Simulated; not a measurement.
RuRh: the effect of functional

Crystal: RuRh.

```
Rh Ru
1.0
     2.76255    0.00000    0.00000
    -1.38128    2.39244    0.00000
     0.00000    0.00000    4.38267
Rh Ru
1 1
Direct
  0.66667 0.33333 0.00000
  0.00000 0.00000 0.50000
```

The cell comes from a database or a generator and needn't be the stable form of this composition.

The cell isn't the ideal one: volume scaled by 1.06.

Alike in all runs:

| Item | Value |
| --- | --- |
| Program | unnamed code |
| Task | single point |
| Potentials or basis | built-in PAW |
| k mesh | 11 × 11 × 6 |
| Occupations | fermi-dirac, width 0.05 eV |
| Spin | no spin polarisation |

```tsv
functional	cutoff	pressure (GPa)
LDA	420 eV (not typed: the program's choice for these potentials)	?
PBEsol	420 eV (not typed: the program's choice for these potentials)	-20.6
r2SCAN	500 eV (not typed: the program's choice for these potentials)	-16.9
```

What does the run with functional LDA give?

Pressure -26.1 GPa.

Caveats: the PAW data sets come from PBE, with cores solved anew for the run's functional, which leaves a small shift of forces and pressure.

Runs at the PBE level aren't shown here.

Wall-clock times with 2 atoms in the input: LDA single point, 3.5 s; PBEsol single point, 4.2 s; r2SCAN single point, 9.2 s. They ran on one thread of Intel Xeon at 2.3 GHz. This isn't a like-for-like benchmark. The hosts were shared with other jobs. The program was a development build.
